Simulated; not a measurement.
# C₅H₅NO: single points with varied inputs, part 2 of 2

Gaussian basis; the settings change from run to run.

## Step 8: wB97M-V/def2-TZVP

Options: charge -1, multiplicity 2, relativity set to none.

in.yaml reads:

```yaml
crystal:
  periodic: [false, false, false]
  atoms:
    - {symbol: O, position_ang: [-0.238577, -1.750993, 1.563930]}
    - {symbol: C, position_ang: [-0.113044, -0.784990, 0.625317]}
    - {symbol: C, position_ang: [0.269703, 0.487014, 1.023816]}
    - {symbol: C, position_ang: [0.394030, 1.464313, 0.054217]}
    - {symbol: C, position_ang: [0.134085, 1.141484, -1.270431]}
    - {symbol: N, position_ang: [-0.232364, -0.074516, -1.655492]}
    - {symbol: C, position_ang: [-0.351602, -1.011052, -0.727163]}
    - {symbol: H, position_ang: [-0.507722, -2.572933, 1.142759]}
    - {symbol: H, position_ang: [0.461038, 0.687540, 2.071250]}
    - {symbol: H, position_ang: [0.690749, 2.471248, 0.322588]}
    - {symbol: H, position_ang: [0.224251, 1.890168, -2.051287]}
    - {symbol: H, position_ang: [-0.653648, -2.002581, -1.065403]}
basis:
  gaussian: {orbitals: def2-TZVP}
total_charge: -1
magnetization: {spin_polarized: true, initial_magnetization: 1}
hamiltonian: {xc: {name: wB97M-V}, pseudopotentials: {relativity: none}}
```

Command:

```sh
dft run in.yaml --threads 4 --pin off --events-out ev --progress --plain --max-ram 10444MiB
```

The program printed:

```text
Functional definition: wB97M-V
  name "wB97M-V"
  cite "Mardirossian & Head-Gordon, J. Chem. Phys. 144, 214110 (2016) doi:10.1063/1.4952647"
  cite "Becke, J. Chem. Phys. 107, 8554 (1997) doi:10.1063/1.475007"
  cite "Vydrov & Van Voorhis, J. Chem. Phys. 133, 244103 (2010) doi:10.1063/1.3521275"
  # Of w^i u^j: cxij and so on, Table III.
  parameter omega = 0.3/bohr
  parameter cx = 0.15
  parameter cx01 = 1.007
  parameter cx10 = 0.259
  parameter css00 = 0.443
  parameter css04 = -1.437
  parameter css10 = -4.535
  parameter css20 = -3.390
  parameter css43 = 4.278
  parameter cos00 = 1.000
  parameter cos10 = 1.358
  parameter cos20 = 2.924
  parameter cos21 = -8.812
  parameter cos60 = -1.390
  parameter cos61 = 9.142
  parameter b = 6.0
  parameter c = 0.01
  gx(w, u) = 1 - cx + cx01*u + cx10*w
  gss(w, u) = css00 + css04*u^4 + css10*w + css20*w^2 + css43*w^4*u^3
  gos(w, u) = cos00 + cos10*w + (cos20 + cos21*u)*w^2 + (cos60 + cos61*u)*w^6
  exchange = spin_sum(e_x_unif_sr(omega)*gx(b97_w, b97_u_x)) + cx*exact_x_sr(omega) + exact_x_lr(omega)
  correlation = spin_sum(e_c_pw_mod_same_spin*gss(b97_w, b97_u_same))
      + integral(e_c_pw_mod_opposite_spin*gos(b97_w_opposite, b97_u_opposite)) + vv10(b, c)
1426 factors; their error is unknown
357 factors; integrals over basis functions are off by at most 9.1e-6 eV
mean field evaluation 1: about -8797.7054 eV, gradient 3.1e1 eV
mean field evaluation 2: about -8799.3653 eV, gradient 2.6e1 eV
mean field evaluation 4: about -8802.1282 eV, gradient 2.1e0 eV
mean field evaluation 8: about -8802.1541 eV, gradient 1.1e-1 eV
mean field evaluation 16: about -8802.1398 eV, gradient 1.1e-2 eV
mean field evaluation 32: about -8802.1398 eV, gradient 2.0e-5 eV
mean field -8802.13984886 eV, -323.4726731411 hartree, gradient 1.2e-5 eV, S^2 0.761665; 4 other end points of the search recorded, 0 dependent functions left out
reference -8802.13989576 eV, -323.4726748643 hartree; 26, 25 occupied and 221, 222 virtual orbitals, 1426 factors
Total energy: -8802.13989576 eV, -323.4726748643 hartree
```

It took 34 s on 4 threads of AMD EPYC 9B14, shared host; peak memory 1.6 GiB.

⟨S²⟩ 0.762.

## Step 9: r2SCANh/def2-TZVPD

Options: a point charge of 1.00 e beside it, D3(BJ) with three-body dispersion, the search for lower states set to light.

in.yaml: that of step 8 with these lines changed.

```diff
@@ -16,5 +16,5 @@
 basis:
-  gaussian: {orbitals: def2-TZVP}
-total_charge: -1
-magnetization: {spin_polarized: true, initial_magnetization: 1}
-hamiltonian: {xc: {name: wB97M-V}, pseudopotentials: {relativity: none}}
+  gaussian: {orbitals: def2-TZVPD, point_charges: [{charge: 1.00, position_ang: [5.277, 0.518, -0.976]}]}
+hamiltonian: {xc: {name: r2SCANh}, dispersion: d3bjatm}
+scf: {lower_state_search: light}
+output: {forces: true}
```

Same command.

The program printed:

```text
Functional definition: r2SCANh
  name "r2SCANh"
  cite "Bursch, Neugebauer, Ehlert & Grimme, J. Chem. Phys. 156, 134105 (2022) doi:10.1063/5.0086040"
  cite "Furness, Kaplan, Ning, Perdew & Sun, J. Phys. Chem. Lett. 11, 8208 (2020) doi:10.1021/acs.jpclett.0c02405"
  cite "Furness, Kaplan, Ning, Perdew & Sun, J. Phys. Chem. Lett. 11, 9248 (2020) doi:10.1021/acs.jpclett.0c03077"
  parent r2scan
  parameter a = 0.1
  parameter k0 = 0.174
  parameter k1 = 0.065
  parameter a1 = 4.9479
  exchange = (1 - a)*r2scan_x(k0 = k0, k1 = k1, a1 = a1) + a*exact_x
  correlation = r2scan_c
1488 factors; their error is unknown
mean field evaluation 1: about -8791.6030 eV, gradient 6.7e1 eV
mean field evaluation 2: about -8787.0074 eV, gradient 8.1e1 eV
mean field evaluation 4: about -8801.1766 eV, gradient 7.4e0 eV
mean field evaluation 8: about -8801.3055 eV, gradient 2.8e-1 eV
mean field evaluation 16: about -8801.2720 eV, gradient 1.6e-3 eV
mean field -8801.27194807 eV, -323.4407783752 hartree, gradient 6.4e-5 eV, S^2 0.000000; 0 other end points of the search recorded, 0 dependent functions left out
the calculation of the forces begins
reference -8801.27196359 eV, -323.4407789455 hartree; 25, 25 occupied and 282, 282 virtual orbitals, 1488 factors
Total energy: -8801.35890235 eV, -323.4439738859 hartree
Atom 0 at    -0.238577    -1.750993     1.563930 Å, force     0.086162     0.096523    -0.055730 eV/Å
Atom 1 at    -0.113044    -0.784990     0.625317 Å, force    -0.046746    -0.070798     0.100957 eV/Å
Atom 2 at     0.269703     0.487014     1.023816 Å, force     0.098266    -0.001908     0.181172 eV/Å
Atom 3 at     0.394030     1.464313     0.054217 Å, force     0.114386     0.099190    -0.011145 eV/Å
Atom 4 at     0.134085     1.141484    -1.270431 Å, force     0.082327     0.178206    -0.079056 eV/Å
Atom 5 at    -0.232364    -0.074516    -1.655492 Å, force     0.072046    -0.069117    -0.091905 eV/Å
Atom 6 at    -0.351602    -1.011052    -0.727163 Å, force    -0.063069    -0.199327    -0.083332 eV/Å
Atom 7 at    -0.507722    -2.572933     1.142759 Å, force    -0.071937    -0.066216     0.027300 eV/Å
Atom 8 at     0.461038     0.687540     2.071250 Å, force    -0.056631    -0.004483    -0.025199 eV/Å
Atom 9 at     0.690749     2.471248     0.322588 Å, force    -0.072707    -0.002046     0.008344 eV/Å
Atom 10 at     0.224251     1.890168    -2.051287 Å, force    -0.058569    -0.012176     0.021003 eV/Å
Atom 11 at    -0.653648    -2.002581    -1.065403 Å, force    -0.006313     0.059729     0.016501 eV/Å
Dipole moment:    -0.196887    -0.161529     0.312450 e Å
```

Run time: 7.5 s. Hardware: 4 threads of AMD EPYC 9B14, shared host; peak memory 1.1 GiB.

Largest force 0.225 eV/Å, dipole 1.94 D.

## Step 10: B3LYP/def2-TZVPD

Set apart from the defaults: finite nuclei.

in.yaml: that of step 9 with these lines changed.

```diff
@@ -16,5 +16,4 @@
 basis:
-  gaussian: {orbitals: def2-TZVPD, point_charges: [{charge: 1.00, position_ang: [5.277, 0.518, -0.976]}]}
-hamiltonian: {xc: {name: r2SCANh}, dispersion: d3bjatm}
-scf: {lower_state_search: light}
+  gaussian: {orbitals: def2-TZVPD, nuclear_model: gaussian}
+hamiltonian: {xc: {name: B3LYP}}
 output: {forces: true}
```

The command is unchanged.

The program printed:

```text
Functional definition: B3LYP
  name "B3LYP"
  cite "Stephens, Devlin, Chabalowski & Frisch, J. Phys. Chem. 98, 11623 (1994) doi:10.1021/j100096a001"
  cite "Becke, Phys. Rev. A 38, 3098 (1988) doi:10.1103/PhysRevA.38.3098"
  cite "Lee, Yang & Parr, Phys. Rev. B 37, 785 (1988) doi:10.1103/PhysRevB.37.785"
  cite "Vosko, Wilk & Nusair, Can. J. Phys. 58, 1200 (1980) doi:10.1139/p80-159"
  parameter a0 = 0.2
  parameter ax = 0.72
  parameter ac = 0.81
  exchange = (1 - a0 - ax)*slater_x + ax*b88_x + a0*exact_x
  correlation = (1 - ac)*vwn_rpa_c + ac*lyp_c
1488 factors; their error is unknown
mean field evaluation 1: about -8796.1576 eV, gradient 7.0e1 eV
mean field evaluation 2: about -8789.3884 eV, gradient 8.9e1 eV
mean field evaluation 4: about -8806.4739 eV, gradient 7.8e0 eV
mean field evaluation 8: about -8806.5962 eV, gradient 2.1e-1 eV
mean field evaluation 16: about -8806.5813 eV, gradient 1.1e-2 eV
mean field -8806.58132096 eV, -323.6358942301 hartree, gradient 3.1e-5 eV, S^2 0.000000; 0 other end points of the search recorded, 0 dependent functions left out
the calculation of the forces begins
reference -8806.58162361 eV, -323.6359053523 hartree; 25, 25 occupied and 282, 282 virtual orbitals, 1488 factors
Total energy: -8806.58162361 eV, -323.6359053523 hartree
Atom 0 at    -0.238577    -1.750993     1.563930 Å, force    -0.016197    -0.201747     0.271204 eV/Å
Atom 1 at    -0.113044    -0.784990     0.625317 Å, force     0.038308     0.226777    -0.153391 eV/Å
Atom 2 at     0.269703     0.487014     1.023816 Å, force     0.037991     0.040512     0.206349 eV/Å
Atom 3 at     0.394030     1.464313     0.054217 Å, force     0.058827     0.198501     0.055742 eV/Å
Atom 4 at     0.134085     1.141484    -1.270431 Å, force     0.048915     0.278145    -0.174392 eV/Å
Atom 5 at    -0.232364    -0.074516    -1.655492 Å, force    -0.035185    -0.039593    -0.187488 eV/Å
Atom 6 at    -0.351602    -1.011052    -0.727163 Å, force    -0.083107    -0.305075    -0.029732 eV/Å
Atom 7 at    -0.507722    -2.572933     1.142759 Å, force    -0.043293    -0.172234     0.010072 eV/Å
Atom 8 at     0.461038     0.687540     2.071250 Å, force    -0.005535    -0.001698    -0.038442 eV/Å
Atom 9 at     0.690749     2.471248     0.322588 Å, force    -0.010807    -0.034385    -0.014311 eV/Å
Atom 10 at     0.224251     1.890168    -2.051287 Å, force    -0.000751    -0.020590     0.034405 eV/Å
Atom 11 at    -0.653648    -2.002581    -1.065403 Å, force     0.010833     0.031386     0.019983 eV/Å
Dipole moment:     0.014693    -0.078360     0.263207 e Å
```

Wall time 5.5 s (4 threads of AMD EPYC 9B14, shared host); peak memory 1.1 GiB.

Largest force 0.338 eV/Å, dipole 1.32 D.

## Step 11: All runs side by side

```csv
level,charge,multiplicity,geometry,functions,energy (eV),time
revPBE/def2-mTZVP,0,1,"relaxed, point charge",153,-8803.578,1.8 s
HSE06/def2-mTZVPP,0,3,relaxed,168,-8791.598,13 s
BLYP/aug-cc-pVDZ,1,2,relaxed,206,-8792.532,3.2 s
B2GP-PLYP/def2-TZVPP,-1,2,shaken,287,-8792.973,70 s
MP2/def2-TZVPP,0,1,relaxed,287,-8786.339,4.1 s
wB97X/def2-mTZVPP,0,1,relaxed,168,-8803.556,6 s
wB97M-V/def2-TZVP,-1,2,relaxed,247,-8802.140,34 s
r2SCANh/def2-TZVPD,0,1,"relaxed, point charge",307,-8801.359,7.5 s
B3LYP/def2-TZVPD,0,1,relaxed,307,-8806.582,5.5 s
```

## Step 12: Results

What follows sums up all 2 parts.

| quantity | value |
| --- | --- |
| runs | 9 |
| quickest | revPBE/def2-mTZVP, 1.8 s |
| slowest | B2GP-PLYP/def2-TZVPP, 70 s |
| spread of total energies, same state and geometry | 20.2 eV |
| dipole, same state and geometry | 1.26 to 1.32 D |

Run time spans a factor of 39, from revPBE/def2-mTZVP to B2GP-PLYP/def2-TZVPP. The jobs differ in tasks and options as well as level. The totals spread over 20 eV; they can't be compared across methods or bases. At the PBE0-D4/def2-TZVP geometry and in the same state, runs without warnings or point charges leave forces up to 0.40 eV/Å (wB97X/def2-mTZVPP).
